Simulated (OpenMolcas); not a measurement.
# C8H8O (SMILES Oc1ccc(C=C)cc1), step by step, part 4 of 4

OpenMolcas 26.06. The steps go on from the part before.

## 6. An energy scan at MC-PDFT[tPBE](2,2)/ANO-RCC-VDZ (DKH2, RICD fitting) (run 5)

File step5.inp:

```
>>> COPY $CurrDir/step2.RasOrb $Project.RasOrb
>>> ForEach K in (1, 2, 3, 4, 5, 6, 7, 8, 9)

&GATEWAY
 COORD=$CurrDir/point$K.xyz
 BASIS=ANO-RCC-VDZ
 GROUP=NoSym
 RICD

&SEWARD

&RASSCF
 FILEORB=$Project.RasOrb
 SPIN=1
 NACTEL=2 0 0
 INACTIVE=31
 RAS2=2
 ORBLISTING=Nothing
 ORBAPPEAR=Compact

&MCPDFT
 KSDFT=T:PBE
>>> EndDo
```

Run with:

```
$ export MOLCAS_MEM=1860
$ pymolcas step5.inp > step5.log
```

The program printed:

```text
--- Start Module: gateway ---

                                              &GATEWAY

                       available to each process: 1.9 GB of memory, 1 thread

++    Symmetry information:
      ---------------------

                    Character Table for C1

                             E
                    a        1  x, y, xy, Rz, z, xz, Ry, yz, Rx, I
--

++    Basis set information:
      ----------------------

      Basis set label: O.ANO-RCC...3S2P.

      Electronic valence basis set:
      ------------------
      Associated Effective Charge   8.000000 au
      Associated Actual Charge      8.000000 au
      Nuclear Model: Point charge

      Shell  nPrim  nBasis  Cartesian Spherical Contaminant
         s      14       3        X
         p       9       2        X

      Basis set label: C.ANO-RCC...3S2P.

      Electronic valence basis set:
      ------------------
      Associated Effective Charge   6.000000 au
      Associated Actual Charge      6.000000 au
      Nuclear Model: Point charge

      Shell  nPrim  nBasis  Cartesian Spherical Contaminant
         s      14       3        X
         p       9       2        X

      Basis set label: H.ANO-RCC...2S.

      Electronic valence basis set:
      ------------------
      Associated Effective Charge   1.000000 au
      Associated Actual Charge      1.000000 au
      Nuclear Model: Point charge

      Shell  nPrim  nBasis  Cartesian Spherical Contaminant
         s       8       2        X
--

++    Molecular structure info:
      -------------------------

                    ************************************************
                    **** Cartesian Coordinates / bohr, angstrom ****
                    ************************************************

     Center  Label                x              y              z                     x              y              z
        1      O1               5.063234      -1.432881       3.445725              2.679348      -0.758248       1.823399
        2      C2               2.948177      -0.835614       2.132743              1.560108      -0.442188       1.128599
        3      C3               2.882566      -0.787729      -0.497075              1.525388      -0.416848      -0.263041
[... 13 lines of this table left out ...]
       17      H17              0.847727      -0.295360       5.537425              0.448598      -0.156298       2.930279

                    *************************************************
                    **** InterNuclear Distances / bohr, angstrom ****
                    *************************************************

     Atom centers         bohr        angstrom
   10 H10       1 O1      1.816398        0.961197
   15 H15       7 C7      2.046005        1.082699
   17 H17       9 C9      2.046815        1.083128
[... 57 lines of this table left out ...]
    7 C7        4 C4      5.470643        2.894940
--

            Nuclear Potential Energy            404.09952188 au

--- Stop Module: gateway /rc=_RC_ALL_IS_WELL_ ---

--- Start Module: seward ---

                                              &SEWARD

                       available to each process: 1.9 GB of memory, 1 thread

               SEWARD will generate:
                  Multipole Moment integrals up to order  2
                  Kinetic Energy integrals
                  Nuclear Attraction integrals (point charge)
                  One-Electron Hamiltonian integrals
                  Velocity integrals
                  Relativistic Douglas-Kroll-Hess integrals:
                    - Parametrization         : EXP
                    - DKH order of Hamiltonian: 2
                    - DKH order of Properties : 0
                         - multipole moment operators
                         - electric potential operators
                         - contact operators
                  Orbital angular momentum around (  0.2932  -0.0850   0.3865 )
                  Velocity quadrupole around (  0.2932  -0.0850   0.3865 )
                  Atomic mean-field integrals
                  RI decomposed two-electron repulsion integrals stored Cholesky style
                   - acCD auxiliary basis
                   - CD Threshold:   1.00E-04

                   Integrals are discarded if absolute value <: 1.00E-14
                   Integral cutoff threshold is set to       <: 1.00E-16

            Nuclear Potential Energy            404.09952188 au

      Basis set specifications :
      Symmetry species         a
      Basis functions           97

--- Stop Module: seward /rc=_RC_ALL_IS_WELL_ ---
--- Module seward spent 4 seconds ---

--- Start Module: rasscf ---

                                              &RASSCF

                       available to each process: 1.9 GB of memory, 1 thread

      Header of the ONEINT file:
      --------------------------

      OrdInt status: non-squared

      Cartesian coordinates in angstrom:
      -----------------------------------------------------
      No.  Label        X            Y            Z
      -----------------------------------------------------
       1   O1         2.67934800  -0.75824800   1.82339900
       2   C2         1.56010800  -0.44218800   1.12859900
       3   C3         1.52538800  -0.41684800  -0.26304100
[... 13 lines of this table left out ...]
      17   H17        0.44859800  -0.15629800   2.93027900
      -----------------------------------------------------
      Nuclear repulsion energy =  404.09952188

++    Wave function specifications:
      -----------------------------

[... 74 lines left out ...]
      Convergence after 12 iterations
[... 12 lines left out ...]
      conf/sym  11     Coeff  Weight
[... 14 lines left out ...]
      RASSCF energy for state  1                   -382.53814571
[... 47 lines left out ...]
      Dipole Moment (debye):
[... 115 lines left out ...]
      Wave function energy weight                0.00
[... 216 lines left out ...]
      Nuclear repulsion energy =  398.91087089
[... 89 lines left out ...]
      printout of CI-coefficients larger than  0.05 for root  1
[... 9 lines left out ...]
      *                                                    Final results                                                     *
[... 19 lines left out ...]
::    RASSCF root number  1 Total energy:   -382.56416196
[... 94 lines left out ...]
      Spin density orbitals for root   1 are written to the SPDORB.1 file
[... 117 lines left out ...]
      Total MCPDFT energy for state   1                                  -384.53420314
[... 233 lines left out ...]
      Convergence after 10 iterations
[... 12 lines left out ...]
      conf/sym  11     Coeff  Weight
[... 14 lines left out ...]
      RASSCF energy for state  1                   -382.55957953
[... 47 lines left out ...]
      Dipole Moment (debye):
[... 115 lines left out ...]
      Wave function energy weight                0.00
[... 216 lines left out ...]
      Nuclear repulsion energy =  388.05111577
[... 89 lines left out ...]
      printout of CI-coefficients larger than  0.05 for root  1
[... 9 lines left out ...]
      *                                                    Final results                                                     *
[... 19 lines left out ...]
::    RASSCF root number  1 Total energy:   -382.52957422
[... 94 lines left out ...]
      Spin density orbitals for root   1 are written to the SPDORB.1 file
[... 117 lines left out ...]
      Total MCPDFT energy for state   1                                  -384.49227674
[... 233 lines left out ...]
      Convergence after 11 iterations
[... 12 lines left out ...]
      conf/sym  11     Coeff  Weight
[... 14 lines left out ...]
      RASSCF energy for state  1                   -382.48123261
[... 47 lines left out ...]
      Dipole Moment (debye):
[... 115 lines left out ...]
      Wave function energy weight                0.00
[... 216 lines left out ...]
      Nuclear repulsion energy =  373.50865942
[... 89 lines left out ...]
      printout of CI-coefficients larger than  0.05 for root  1
[... 9 lines left out ...]
      *                                                    Final results                                                     *
[... 19 lines left out ...]
::    RASSCF root number  1 Total energy:   -382.43391970
[... 94 lines left out ...]
      Spin density orbitals for root   1 are written to the SPDORB.1 file
[... 117 lines left out ...]
      Total MCPDFT energy for state   1                                  -384.38369251
[... 233 lines left out ...]
      Convergence after 10 iterations
[... 12 lines left out ...]
      conf/sym  11     Coeff  Weight
[... 14 lines left out ...]
      RASSCF energy for state  1                   -382.40384839
[... 47 lines left out ...]
      Dipole Moment (debye):
[... 115 lines left out ...]
      Wave function energy weight                0.00
[... 216 lines left out ...]
      Nuclear repulsion energy =  358.14921712
[... 89 lines left out ...]
      printout of CI-coefficients larger than  0.05 for root  1
[... 9 lines left out ...]
      *                                                    Final results                                                     *
[... 19 lines left out ...]
::    RASSCF root number  1 Total energy:   -382.39134472
[... 94 lines left out ...]
      Spin density orbitals for root   1 are written to the SPDORB.1 file
[... 117 lines left out ...]
      Total MCPDFT energy for state   1                                  -384.32439806
[... 233 lines left out ...]
      Convergence after  8 iterations
[... 12 lines left out ...]
      conf/sym  11     Coeff  Weight
[... 14 lines left out ...]
      RASSCF energy for state  1                   -382.38854419
[... 47 lines left out ...]
      Dipole Moment (debye):
[... 26 lines left out ...]
      Total       -0.4837   0.2281  -0.1759  -0.0987  -0.0222  -0.1003  -0.2494  -0.0993  -0.1375   0.3282

                   H11      H12      H13      H14      H15      H16      H17
      Nuclear      1.0000   1.0000   1.0000   1.0000   1.0000   1.0000   1.0000
      Electronic  -0.8965  -0.8830  -0.8829  -0.8847  -0.8827  -0.8830  -0.8766

      Total        0.1035   0.1170   0.1171   0.1153   0.1173   0.1170   0.1234
--

      Natural Bond Order analysis for root number:  1

++    Natural Bond Order analysis
      ---------------------------
      Based on LoProp computed density
      -------------------------------------------------------------------------------------
      Atom A       Atom B       Bond Order
      -------------------------------------------------------------------------------------
      NBO located      0.999 non-bonded electrons on atom O1
      NBO located      0.999 non-bonded electrons on atom C2
      NBO located      0.999 non-bonded electrons on atom C3
      NBO located      1.000 non-bonded electrons on atom C4
      NBO located      0.999 non-bonded electrons on atom C5
      NBO located      0.999 non-bonded electrons on atom C6
      NBO located      1.000 non-bonded electrons on atom C7
      NBO located      1.000 non-bonded electrons on atom C8
      NBO located      0.999 non-bonded electrons on atom C9
      The remaining   28.589 electrons are to be considered as diffuse
--

--

      Average orbitals are written to the RASORB file
      Natural orbitals for root   1 are written to the RASORB.1 file
      Spin density orbitals for root   1 are written to the SPDORB.1 file

--- Stop Module: rasscf /rc=_RC_ALL_IS_WELL_ ---
--- Module rasscf spent 4 seconds ---

--- Start Module: mcpdft ---

                                              &MCPDFT

                       available to each process: 1.9 GB of memory, 1 thread

 ###############################################################################
 ###    WARNING: Deprecation warning: KSDF should be replaced                ###
 ###    with FUNC keyword                                                    ###
 ###############################################################################

++    Wave function specifications:
      -----------------------------

      Number of closed shell electrons          62
      Number of electrons in active shells       2
      Max number of holes in RAS1 space          0
      Max nr of electrons in RAS3 space          0
      Number of inactive orbitals               31
      Number of active orbitals                  2
      Number of secondary orbitals              64
      Spin quantum number                      0.0
      State symmetry                             1
      Number of CSFs                             3
      Number of RASSCF root(s) available         1
--

++    Orbital specifications:
      -----------------------

      Symmetry species                           1
                                                 a
      Frozen orbitals                            0
      Inactive orbitals                         31
      Active orbitals                            2
      RAS1 orbitals                              0
      RAS2 orbitals                              2
      RAS3 orbitals                              0
      Secondary orbitals                        64
      Deleted orbitals                           0
      Number of basis functions                 97
--

++    MCPDFT specifications:
      ----------------------

      Cholesky decomposition                     On
      Type of calculation                        MC-PDFT
      On-Top Functional                          T:PBE
      Exchange scaling factor                    1.00
      Correlation scaling factor                 1.00
      Wave function energy weight                0.00
--

      Numerical integration parameters
      --------------------------------
      Radial quadrature type:                         MHL
      Size of radial grid:                            75
      Lebedev angular grid:                           29
      Angular grid pruned with the crowding factor:  3.00E+00
                                 and fading factor:  6.00E+00
      Screening threshold for integral computation:   1.00E-11
      Radial quadrature accuracy:                     1.00E-25
      Maximum batch size:                             128
      AO values are stored on disk

++    DFT functional specifications:
      ------------------------------
      Using Libxc version: 6.2.2
      Please cite the following reference:
      S. Lehtola, C. Steigemann, M. J.T. Oliveira, and M. A.L. Marques.,  SoftwareX 7, 1–5 (2018) doi:10.1016/j.softx.2017.11.002

      * Perdew, Burke & Ernzerhof
        - J. P. Perdew, K. Burke, and M. Ernzerhof.,  Phys. Rev. Lett. 77, 3865 (1996) doi:10.1103/PhysRevLett.77.3865
        - J. P. Perdew, K. Burke, and M. Ernzerhof.,  Phys. Rev. Lett. 78, 1396 (1997) doi:10.1103/PhysRevLett.78.1396
      * Perdew, Burke & Ernzerhof
        - J. P. Perdew, K. Burke, and M. Ernzerhof.,  Phys. Rev. Lett. 77, 3865 (1996) doi:10.1103/PhysRevLett.77.3865
        - J. P. Perdew, K. Burke, and M. Ernzerhof.,  Phys. Rev. Lett. 78, 1396 (1997) doi:10.1103/PhysRevLett.78.1396
--
   File JOBOLD not found -- use JOBIPH.
      The MO-coefficients are taken from the file:
      JOBIPH
 Reference MC-SCF energies taken from JOBIPH

++    MC-PDFT RESULTS, STATE 0001
      ---------------------------

      MCSCF reference energy                                             -382.38854419

      Integrated total density:                                                 64.000
      Integrated alpha density before functional transformation:                32.000
      Integrated  beta density before functional transformation:                32.000
      Integrated alpha density  after functional transformation:                32.989
      Integrated  beta density  after functional transformation:                31.011
      Integrated alpha tau     before functional transformation:                 0.000
      Integrated  beta tau     before functional transformation:                 0.000
      Integrated alpha tau      after functional transformation:                 0.000
      Integrated  beta tau      after functional transformation:                 0.000
      NOTE:
      Densities after transformation are intermediate quantities
      and should not be interpreted as real spin densities

      Exchange energy scaling factor                                          1.000000
      Correlation energy scaling factor                                       1.000000

      Integrated alpha exchange energy                                      -26.598854
      Integrated beta  exchange energy                                      -25.641558
      Integrated  correlation   energy                                       -2.076657

      Nuclear Repulsion energy                                            348.99383954
      CASSCF contribution energy                                         -330.00313628
      On-top energy                                                       -54.31706934

      Total MCPDFT energy for state   1                                  -384.32020562
--

::    MCPDFT root number  1 Total energy:   -384.32020562

--- Stop Module: mcpdft /rc=_RC_ALL_IS_WELL_ ---
--- Module mcpdft spent 4 seconds ---

>>> END FOREACH

.##################.
.# Happy landing! #.
.##################.

    Timing: Wall=122.77 User=112.08 System=9.09
```

It took 2.1 min on 1 thread of AMD EPYC 7R43 (Zen 3), shared host; peak memory 0.081 GiB.

The scan, from its lowest point:

```csv
C6–C5 (Å),energy (kJ/mol)
1.315,54.1
1.461,0.0
1.607,21.4
1.826,110.1
2.118,249.7
2.483,395.2
2.922,500.8
3.506,550.8
4.382,561.9
```

## 7. What came out

This closing draws on all 4 parts.

```
                                                        quantity          value
                              run 1, HF/ANO-RCC-MB: total energy  -382.17428 Eh
                             run 1, HF/ANO-RCC-MB: dipole moment         1.47 D
                               run 1, HF/ANO-RCC-MB: HOMO energy       -9.47 eV
                               run 1, HF/ANO-RCC-MB: LUMO energy        2.48 eV
                             run 1, HF/ANO-RCC-MB: HOMO–LUMO gap       11.95 eV
                    run 2, CASSCF(2,2)/ANO-RCC-VDZ: total energy  -382.56415 Eh
  run 2, CASSCF(2,2)/ANO-RCC-VDZ: dipole moment (CASSCF density)         1.73 D
       run 3, CASPT2(2,2)/ANO-RCC-VDZ: lowest energy of the scan  -383.36736 Eh
    run 4, SC-NEVPT2(2,2)/ANO-RCC-VDZ: lowest energy of the scan  -383.36648 Eh
run 5, MC-PDFT[tPBE](2,2)/ANO-RCC-VDZ: lowest energy of the scan  -384.53420 Eh
```

In words: Mulliken charges (run 1, HF/ANO-RCC-MB) run from -0.56 on O1 to +0.39 on H10.
